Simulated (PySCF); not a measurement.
# C3H9B: a look at the electrons, part 3 of 3

For C3H9B, the scripts below analyse its density (charges, bond critical points, surface potential), see where an electron leaves and enters and measure its response to a uniform field.

PySCF 2.14.0; Gaussian basis, gas phase.

## (5) Response to an electric field (PBE/def2-tzvp)

input.py reads:

```python
import numpy as np
from pyscf import gto, scf, dft
from pyscf.scf import atom_ks, atom_hf
from scipy.linalg import block_diag

def solve(mol, dm0=None, hcore=None):
    mf = (dft.UKS if mol.spin else dft.RKS)(mol, xc='pbe')
    mf.grids.level = 3
    mf = mf.density_fit(auxbasis='def2-universal-jkfit')
    mf.conv_tol, mf.max_cycle = 1e-8, 80
    if hcore is not None:
        mf.get_hcore = lambda *args: hcore
    mf.kernel(dm0)
    if not mf.converged:
        mf = mf.newton().run(mf.mo_coeff, mf.mo_occ, max_cycle=30)
    assert mf.converged, 'SCF not converged'
    return mf

mol = gto.M(atom='''
C     -1.56132     0.22710    -0.00002
B      0.00036     0.00000    -0.00021
C      0.97724     1.23853    -0.00002
C      0.58389    -1.46564    -0.00002
H     -1.86332     1.27165     0.00058
H     -2.01731    -0.24884    -0.86777
H     -2.01731    -0.24884     0.86765
H      0.79305     1.87141     0.86765
H      2.03284     0.97780     0.00058
H      0.79305     1.87141    -0.86777
H      1.22406    -1.62257     0.86765
H     -0.16972    -2.24945     0.00058
H      1.22406    -1.62257    -0.86777
''', basis='def2-tzvp', charge=0, spin=0, verbose=4)
field = np.array([0.004, 0.0, 0.0])  # atomic units
mol.set_common_orig(mol.atom_charges() @ mol.atom_coords() / mol.atom_charges().sum())
mf = solve(mol)
out = dict(dm0=mf.make_rdm1(), d0=mf.dip_moment(unit='AU'), e0=mf.e_tot)
for name, sign in (('p', 1), ('m', -1)):
    h = mf.get_hcore() + sign * np.einsum('x,xij->ij', field, mol.intor('int1e_r'))
    mi = solve(mol, mf.make_rdm1(), h)
    out.update({'dm' + name: mi.make_rdm1(), 'd' + name: mi.dip_moment(unit='AU'), 'e' + name: mi.e_tot})
# spherically averaged free atoms, for the promolecule
atm = atom_ks.get_atm_nrks(mol, xc='pbe')
pro = block_diag(*[(atm[a[0]][2] * atm[a[0]][3]) @ atm[a[0]][2].T for a in mol._atom])
np.savez('result.npz', pro=pro, **out)
```

Command:

```
> OMP_NUM_THREADS=1 python input.py
```

Log:

```text
[ENV] PYSCF_TMPDIR <dir>
[ENV] PYSCF_MAX_MEMORY 2200
[INPUT] verbose = 4
[INPUT] num. atoms = 13
[INPUT] num. electrons = 32
[INPUT] charge = 0
[INPUT] spin (= nelec alpha-beta = 2S) = 0
[INPUT] symmetry False subgroup None
[INPUT] Mole.unit = angstrom
[INPUT] Symbol           X                Y                Z      unit          X                Y                Z       unit  Magmom
[INPUT]  1 C     -1.561320000000   0.227100000000  -0.000020000000 AA   -2.950467192806   0.429156802889  -0.000037794522 Bohr   0.0
[INPUT]  2 B      0.000360000000   0.000000000000  -0.000210000000 AA    0.000680301405   0.000000000000  -0.000396842486 Bohr   0.0
[INPUT]  3 C      0.977240000000   1.238530000000  -0.000020000000 AA    1.846715957970   2.340482497058  -0.000037794522 Bohr   0.0
[INPUT]  4 C      0.583890000000  -1.465640000000  -0.000020000000 AA    1.103392186872  -2.769658197208  -0.000037794522 Bohr   0.0
[INPUT]  5 H     -1.863320000000   1.271650000000   0.000580000000 AA   -3.521164482425   2.403070226303   0.001096041152 Bohr   0.0
[INPUT]  6 H     -2.017310000000  -0.248840000000  -0.867770000000 AA   -3.812163408346  -0.470239448837  -1.639847639114 Bohr   0.0
[INPUT]  7 H     -2.017310000000  -0.248840000000   0.867650000000 AA   -3.812163408346  -0.470239448837   1.639620871979 Bohr   0.0
[INPUT]  8 H      0.793050000000   1.871410000000   0.867650000000 AA    1.498647303086   3.536452366772   1.639620871979 Bohr   0.0
[INPUT]  9 H      2.032840000000   0.977800000000   0.000580000000 AA    3.841510855061   1.847774204600   0.001096041152 Bohr   0.0
[INPUT] 10 H      0.793050000000   1.871410000000  -0.867770000000 AA    1.498647303086   3.536452366772  -1.639847639114 Bohr   0.0
[INPUT] 11 H      1.224060000000  -1.622570000000   0.867650000000 AA    2.313138160035  -3.066212917936   1.639620871979 Bohr   0.0
[INPUT] 12 H     -0.169720000000  -2.249450000000   0.000580000000 AA   -0.320724317861  -4.250844430903   0.001096041152 Bohr   0.0
[INPUT] 13 H      1.224060000000  -1.622570000000  -0.867770000000 AA    2.313138160035  -3.066212917936  -1.639847639114 Bohr   0.0

nuclear repulsion = 112.543412053222
number of shells = 80
number of NR pGTOs = 256
number of NR cGTOs = 178
basis = def2-tzvp
ecp = {}

******** <class 'pyscf.df.df_jk.DFRKS'> ********
method = DFRKS
initial guess = minao
damping factor = 0
level_shift factor = 0
DIIS = <class 'pyscf.scf.diis.CDIIS'>
diis_start_cycle = 1
diis_space = 8
diis_damp = 0
SCF conv_tol = 1e-08
SCF conv_tol_grad = None
SCF max_cycles = 80
direct_scf = False
XC library pyscf.dft.libxc version 7.0.0
    S. Lehtola, C. Steigemann, M. J.T. Oliveira, and M. A.L. Marques.,  SoftwareX 7, 1–5 (2018)
XC functionals = pbe
    J. P. Perdew, K. Burke, and M. Ernzerhof.,  Phys. Rev. Lett. 77, 3865 (1996)
    J. P. Perdew, K. Burke, and M. Ernzerhof.,  Phys. Rev. Lett. 78, 1396 (1997)
    J. P. Perdew, K. Burke, and M. Ernzerhof.,  Phys. Rev. Lett. 77, 3865 (1996)
    J. P. Perdew, K. Burke, and M. Ernzerhof.,  Phys. Rev. Lett. 78, 1396 (1997)
radial grids:
    Treutler-Ahlrichs [JCP 102, 346 (1995); DOI:10.1063/1.469408] (M4) radial grids

becke partition: Becke, JCP 88, 2547 (1988); DOI:10.1063/1.454033
pruning grids: <function nwchem_prune at 0x778ddec6b600>
grids dens level: 3
symmetrized grids: False
atomic radii adjust function: <function treutler_atomic_radii_adjust at 0x778ddec6bba0>
small_rho_cutoff = 0
Set gradient conv threshold to 0.0001
Initial guess from minao.
tot grids = 144672
init E= -144.289109966057
  HOMO = -0.376477806752774  LUMO = -0.119063709173989  gap/eV = 7.00459
cycle= 1 E= -144.285763282461  delta_E= 0.00335  |g|= 0.727  |ddm|= 2.39
  HOMO = -0.137761592528772  LUMO = 0.0289096814047143  gap/eV = 4.53536
cycle= 2 E= -144.099303896539  delta_E= 0.186  |g|= 1.08  |ddm|= 2.28
  HOMO = -0.268388345633233  LUMO = -0.0549616988553225  gap/eV = 5.80763
cycle= 3 E= -144.425818975971  delta_E= -0.327  |g|= 0.0534  |ddm|= 1.81
  HOMO = -0.258188133886858  LUMO = -0.0410201174809082  gap/eV = 5.90944
cycle= 4 E= -144.426322209213  delta_E= -0.000503  |g|= 0.0379  |ddm|= 0.102
  HOMO = -0.26082009688633  LUMO = -0.0452933828331794  gap/eV = 5.86478
cycle= 5 E= -144.426739246385  delta_E= -0.000417  |g|= 0.00102  |ddm|= 0.0304
  HOMO = -0.26086980112208  LUMO = -0.0453937138256642  gap/eV = 5.86340
cycle= 6 E= -144.426739504573  delta_E= -2.58e-07  |g|= 0.000262  |ddm|= 0.00154
  HOMO = -0.26089284607565  LUMO = -0.0454086900577728  gap/eV = 5.86362
cycle= 7 E= -144.42673952514  delta_E= -2.06e-08  |g|= 5.35e-05  |ddm|= 0.000353
  HOMO = -0.260889756436927  LUMO = -0.0454054379109365  gap/eV = 5.86363
cycle= 8 E= -144.426739526018  delta_E= -8.78e-10  |g|= 8.28e-06  |ddm|= 6.36e-05
  HOMO = -0.260889072302799  LUMO = -0.045404071730001  gap/eV = 5.86365
Extra cycle  E= -144.426739526021  delta_E= -3.87e-12  |g|= 7.59e-06  |ddm|= 1.35e-05
converged SCF energy = -144.426739526021
Dipole moment(X, Y, Z, A.U.):  0.00077, -0.00005,  0.00013

******** <class 'pyscf.df.df_jk.DFRKS'> ********
method = DFRKS
initial guess = minao
damping factor = 0
level_shift factor = 0
DIIS = <class 'pyscf.scf.diis.CDIIS'>
diis_start_cycle = 1
diis_space = 8
diis_damp = 0
SCF conv_tol = 1e-08
SCF conv_tol_grad = None
SCF max_cycles = 80
direct_scf = False
XC library pyscf.dft.libxc version 7.0.0
    S. Lehtola, C. Steigemann, M. J.T. Oliveira, and M. A.L. Marques.,  SoftwareX 7, 1–5 (2018)
XC functionals = pbe
    J. P. Perdew, K. Burke, and M. Ernzerhof.,  Phys. Rev. Lett. 77, 3865 (1996)
    J. P. Perdew, K. Burke, and M. Ernzerhof.,  Phys. Rev. Lett. 78, 1396 (1997)
    J. P. Perdew, K. Burke, and M. Ernzerhof.,  Phys. Rev. Lett. 77, 3865 (1996)
    J. P. Perdew, K. Burke, and M. Ernzerhof.,  Phys. Rev. Lett. 78, 1396 (1997)
radial grids:
    Treutler-Ahlrichs [JCP 102, 346 (1995); DOI:10.1063/1.469408] (M4) radial grids

becke partition: Becke, JCP 88, 2547 (1988); DOI:10.1063/1.454033
pruning grids: <function nwchem_prune at 0x778ddec6b600>
grids dens level: 3
symmetrized grids: False
atomic radii adjust function: <function treutler_atomic_radii_adjust at 0x778ddec6bba0>
small_rho_cutoff = 0
Overwritten attributes  get_hcore  of <class 'pyscf.df.df_jk.DFRKS'>
Set gradient conv threshold to 0.0001
tot grids = 144672
init E= -144.426742601631
  HOMO = -0.258626083649564  LUMO = -0.0454861439641974  gap/eV = 5.79983
cycle= 1 E= -144.42704876541  delta_E= -0.000306  |g|= 0.0194  |ddm|= 0.156
  HOMO = -0.259874198174829  LUMO = -0.0455252248351634  gap/eV = 5.83273
cycle= 2 E= -144.427075526215  delta_E= -2.68e-05  |g|= 0.0192  |ddm|= 0.0505
  HOMO = -0.259123615586028  LUMO = -0.0455072312673899  gap/eV = 5.81280
cycle= 3 E= -144.427198581833  delta_E= -0.000123  |g|= 0.00465  |ddm|= 0.0216
  HOMO = -0.259327642111285  LUMO = -0.0455048036785826  gap/eV = 5.81842
cycle= 4 E= -144.427203777557  delta_E= -5.2e-06  |g|= 0.000497  |ddm|= 0.00326
  HOMO = -0.259294011756711  LUMO = -0.0455057804797754  gap/eV = 5.81747
cycle= 5 E= -144.427203850842  delta_E= -7.33e-08  |g|= 0.0001  |ddm|= 0.000583
  HOMO = -0.259290451899636  LUMO = -0.045503677621447  gap/eV = 5.81743
cycle= 6 E= -144.427203853687  delta_E= -2.85e-09  |g|= 1.55e-05  |ddm|= 9.67e-05
  HOMO = -0.259295219338911  LUMO = -0.0455061213634416  gap/eV = 5.81750
Extra cycle  E= -144.427203853618  delta_E= 6.95e-11  |g|= 2.27e-05  |ddm|= 3.52e-05
converged SCF energy = -144.427203853618
Dipole moment(X, Y, Z, A.U.):  0.23134,  0.00011,  0.00013

******** <class 'pyscf.df.df_jk.DFRKS'> ********
method = DFRKS
initial guess = minao
damping factor = 0
level_shift factor = 0
DIIS = <class 'pyscf.scf.diis.CDIIS'>
diis_start_cycle = 1
diis_space = 8
diis_damp = 0
SCF conv_tol = 1e-08
SCF conv_tol_grad = None
SCF max_cycles = 80
direct_scf = False
XC library pyscf.dft.libxc version 7.0.0
    S. Lehtola, C. Steigemann, M. J.T. Oliveira, and M. A.L. Marques.,  SoftwareX 7, 1–5 (2018)
XC functionals = pbe
    J. P. Perdew, K. Burke, and M. Ernzerhof.,  Phys. Rev. Lett. 77, 3865 (1996)
    J. P. Perdew, K. Burke, and M. Ernzerhof.,  Phys. Rev. Lett. 78, 1396 (1997)
    J. P. Perdew, K. Burke, and M. Ernzerhof.,  Phys. Rev. Lett. 77, 3865 (1996)
    J. P. Perdew, K. Burke, and M. Ernzerhof.,  Phys. Rev. Lett. 78, 1396 (1997)
radial grids:
    Treutler-Ahlrichs [JCP 102, 346 (1995); DOI:10.1063/1.469408] (M4) radial grids

becke partition: Becke, JCP 88, 2547 (1988); DOI:10.1063/1.454033
pruning grids: <function nwchem_prune at 0x778ddec6b600>
grids dens level: 3
symmetrized grids: False
atomic radii adjust function: <function treutler_atomic_radii_adjust at 0x778ddec6bba0>
small_rho_cutoff = 0
Set gradient conv threshold to 0.0001
tot grids = 144672
init E= -144.42673645041
  HOMO = -0.25824859190343  LUMO = -0.0454845961447461  gap/eV = 5.78960
cycle= 1 E= -144.427040320669  delta_E= -0.000304  |g|= 0.0195  |ddm|= 0.156
  HOMO = -0.259733144346443  LUMO = -0.0455190090662256  gap/eV = 5.82906
cycle= 2 E= -144.427065854744  delta_E= -2.55e-05  |g|= 0.0196  |ddm|= 0.051
  HOMO = -0.258883793351771  LUMO = -0.0455086564029337  gap/eV = 5.80623
cycle= 3 E= -144.427193276577  delta_E= -0.000127  |g|= 0.00469  |ddm|= 0.0218
  HOMO = -0.259098026355363  LUMO = -0.0455041795318749  gap/eV = 5.81218
cycle= 4 E= -144.427198569708  delta_E= -5.29e-06  |g|= 0.000496  |ddm|= 0.00324
  HOMO = -0.259063231819902  LUMO = -0.0455050802936263  gap/eV = 5.81121
cycle= 5 E= -144.427198643287  delta_E= -7.36e-08  |g|= 0.0001  |ddm|= 0.000589
  HOMO = -0.259059457249972  LUMO = -0.0455030846019397  gap/eV = 5.81116
cycle= 6 E= -144.427198646138  delta_E= -2.85e-09  |g|= 1.54e-05  |ddm|= 9.95e-05
  HOMO = -0.259064153556081  LUMO = -0.0455054227593976  gap/eV = 5.81123
Extra cycle  E= -144.427198646072  delta_E= 6.54e-11  |g|= 2.23e-05  |ddm|= 3.46e-05
converged SCF energy = -144.427198646072
Dipole moment(X, Y, Z, A.U.): -0.23050,  0.00011,  0.00013
Spherically averaged atomic KS for {'C', 'B', 'H'}

******** <class 'pyscf.scf.atom_ks.AtomSphAverageRKS'> ********
method = AtomSphAverageRKS
initial guess = vsap
damping factor = 0
level_shift factor = 0
diis_start_cycle = 1
diis_space = 12
SCF conv_tol = 1e-09
SCF conv_tol_grad = None
SCF max_cycles = 50
direct_scf = True
direct_scf_tol = 1e-13
XC library pyscf.dft.libxc version 7.0.0
    S. Lehtola, C. Steigemann, M. J.T. Oliveira, and M. A.L. Marques.,  SoftwareX 7, 1–5 (2018)
XC functionals = pbe
    J. P. Perdew, K. Burke, and M. Ernzerhof.,  Phys. Rev. Lett. 77, 3865 (1996)
    J. P. Perdew, K. Burke, and M. Ernzerhof.,  Phys. Rev. Lett. 78, 1396 (1997)
    J. P. Perdew, K. Burke, and M. Ernzerhof.,  Phys. Rev. Lett. 77, 3865 (1996)
    J. P. Perdew, K. Burke, and M. Ernzerhof.,  Phys. Rev. Lett. 78, 1396 (1997)
radial grids:
    Treutler-Ahlrichs [JCP 102, 346 (1995); DOI:10.1063/1.469408] (M4) radial grids

becke partition: Becke, JCP 88, 2547 (1988); DOI:10.1063/1.454033
pruning grids: <function nwchem_prune at 0x778ddec6b600>
grids dens level: 3
symmetrized grids: False
atomic radii adjust function: <function treutler_atomic_radii_adjust at 0x778ddec6bba0>
User specified grid scheme (100, 434)
small_rho_cutoff = 0
Set gradient conv threshold to 3.16228e-05
tot grids = 24752
init E= 74.8511632397954
cycle= 1 E= 74.8249917362308  delta_E= -0.0262  |g|=    0  |ddm|= 0.673
cycle= 2 E= 74.8166808028079  delta_E= -0.00831  |g|=    0  |ddm|= 0.448
cycle= 3 E= 74.7984770153359  delta_E= -0.0182  |g|=    0  |ddm|= 0.228
cycle= 4 E= 74.7983888831193  delta_E= -8.81e-05  |g|=    0  |ddm|= 0.0427
cycle= 5 E= 74.7982334173742  delta_E= -0.000155  |g|=    0  |ddm|= 0.0212
cycle= 6 E= 74.798232512473  delta_E= -9.05e-07  |g|=    0  |ddm|= 0.00426
cycle= 7 E= 74.7982309468945  delta_E= -1.57e-06  |g|=    0  |ddm|= 0.00213
cycle= 8 E= 74.7982309376676  delta_E= -9.23e-09  |g|=    0  |ddm|= 0.00043
cycle= 9 E= 74.798230921739  delta_E= -1.59e-08  |g|=    0  |ddm|= 0.000215
cycle= 10 E= 74.7982309216449  delta_E= -9.4e-11  |g|=    0  |ddm|= 4.34e-05
Extra cycle  E= 74.7982309215849  delta_E= -6e-11  |g|=    0  |ddm|= 3.46e-05
Atomic HF for atom  C  converged. SCF energy = 74.7982309215849

******** <class 'pyscf.scf.atom_ks.AtomSphAverageRKS'> ********
method = AtomSphAverageRKS
initial guess = vsap
damping factor = 0
level_shift factor = 0
diis_start_cycle = 1
diis_space = 12
SCF conv_tol = 1e-09
SCF conv_tol_grad = None
SCF max_cycles = 50
direct_scf = True
direct_scf_tol = 1e-13
XC library pyscf.dft.libxc version 7.0.0
    S. Lehtola, C. Steigemann, M. J.T. Oliveira, and M. A.L. Marques.,  SoftwareX 7, 1–5 (2018)
XC functionals = pbe
    J. P. Perdew, K. Burke, and M. Ernzerhof.,  Phys. Rev. Lett. 77, 3865 (1996)
    J. P. Perdew, K. Burke, and M. Ernzerhof.,  Phys. Rev. Lett. 78, 1396 (1997)
    J. P. Perdew, K. Burke, and M. Ernzerhof.,  Phys. Rev. Lett. 77, 3865 (1996)
    J. P. Perdew, K. Burke, and M. Ernzerhof.,  Phys. Rev. Lett. 78, 1396 (1997)
radial grids:
    Treutler-Ahlrichs [JCP 102, 346 (1995); DOI:10.1063/1.469408] (M4) radial grids

becke partition: Becke, JCP 88, 2547 (1988); DOI:10.1063/1.454033
pruning grids: <function nwchem_prune at 0x778ddec6b600>
grids dens level: 3
symmetrized grids: False
atomic radii adjust function: <function treutler_atomic_radii_adjust at 0x778ddec6bba0>
User specified grid scheme (100, 434)
small_rho_cutoff = 0
Set gradient conv threshold to 3.16228e-05
tot grids = 24752
init E= 87.9520876513618
cycle= 1 E= 87.950055803041  delta_E= -0.00203  |g|=    0  |ddm|= 0.05
cycle= 2 E= 87.9500327754979  delta_E= -2.3e-05  |g|=    0  |ddm|= 0.00911
cycle= 3 E= 87.9500321830762  delta_E= -5.92e-07  |g|=    0  |ddm|= 0.00246
cycle= 4 E= 87.9500320756652  delta_E= -1.07e-07  |g|=    0  |ddm|= 0.0013
cycle= 5 E= 87.9500320317043  delta_E= -4.4e-08  |g|=    0  |ddm|= 0.000652
cycle= 6 E= 87.9500320265755  delta_E= -5.13e-09  |g|=    0  |ddm|= 0.000286
cycle= 7 E= 87.9500320240974  delta_E= -2.48e-09  |g|=    0  |ddm|= 8.71e-05
cycle= 8 E= 87.9500320240345  delta_E= -6.29e-11  |g|=    0  |ddm|= 1.18e-05
Extra cycle  E= 87.9500320240297  delta_E= -4.79e-12  |g|=    0  |ddm|= 8.73e-06
Atomic HF for atom  B  converged. SCF energy = 87.9500320240297

******** <class 'pyscf.scf.atom_ks.AtomSphAverageRKS'> ********
method = AtomSphAverageRKS
initial guess = vsap
damping factor = 0
level_shift factor = 0
diis_start_cycle = 1
diis_space = 12
SCF conv_tol = 1e-09
SCF conv_tol_grad = None
SCF max_cycles = 50
direct_scf = True
direct_scf_tol = 1e-13
XC library pyscf.dft.libxc version 7.0.0
    S. Lehtola, C. Steigemann, M. J.T. Oliveira, and M. A.L. Marques.,  SoftwareX 7, 1–5 (2018)
XC functionals = pbe
    J. P. Perdew, K. Burke, and M. Ernzerhof.,  Phys. Rev. Lett. 77, 3865 (1996)
    J. P. Perdew, K. Burke, and M. Ernzerhof.,  Phys. Rev. Lett. 78, 1396 (1997)
    J. P. Perdew, K. Burke, and M. Ernzerhof.,  Phys. Rev. Lett. 77, 3865 (1996)
    J. P. Perdew, K. Burke, and M. Ernzerhof.,  Phys. Rev. Lett. 78, 1396 (1997)
radial grids:
    Treutler-Ahlrichs [JCP 102, 346 (1995); DOI:10.1063/1.469408] (M4) radial grids

becke partition: Becke, JCP 88, 2547 (1988); DOI:10.1063/1.454033
pruning grids: <function nwchem_prune at 0x778ddec6b600>
grids dens level: 3
symmetrized grids: False
atomic radii adjust function: <function treutler_atomic_radii_adjust at 0x778ddec6bba0>
User specified grid scheme (100, 434)
small_rho_cutoff = 0
Set gradient conv threshold to 3.16228e-05
tot grids = 26240
init E= 112.099445653348
cycle= 1 E= 112.085444497283  delta_E= -0.014  |g|=    0  |ddm|= 0.335
cycle= 2 E= 112.085068115801  delta_E= -0.000376  |g|=    0  |ddm|= 0.0516
cycle= 3 E= 112.08505416737  delta_E= -1.39e-05  |g|=    0  |ddm|= 0.0102
cycle= 4 E= 112.085053669626  delta_E= -4.98e-07  |g|=    0  |ddm|= 0.00191
cycle= 5 E= 112.085053651728  delta_E= -1.79e-08  |g|=    0  |ddm|= 0.000363
cycle= 6 E= 112.085053651085  delta_E= -6.43e-10  |g|=    0  |ddm|= 6.87e-05
Extra cycle  E= 112.085053651062  delta_E= -2.31e-11  |g|=    0  |ddm|= 1.3e-05
Atomic HF for atom  H  converged. SCF energy = 112.085053651062
```

Wall time 77 s (1 thread of Intel Xeon Platinum 8175M at 2.50GHz (Skylake/Cascade Lake), shared host); peak memory 0.61 GiB.

## (6) Post-processing

Change of the density in a field of 0.21 V/Å.

The induced dipole is 0.59 D (along the field); α along this axis, from the fields in both directions, is 58 bohr³ (8.6 Å³).


## (7) Results

The summary covers parts 1 to 3.

| quantity | value |
| --- | --- |
| dipole moment (PBE/def2-tzvp) | 0.00 D |
| HOMO, LUMO (PBE/def2-tzvp) | -7.10, -1.24 eV |
| polarisability along the field (PBE/def2-tzvp) | 57.7 bohr³ |

At PBE/def2-tzvp: The highest Hirshfeld charge is on B2 (+0.19 e), the lowest on C1, C3 and C4 (−0.18 e). All values hold at the given geometry, in the gas phase.
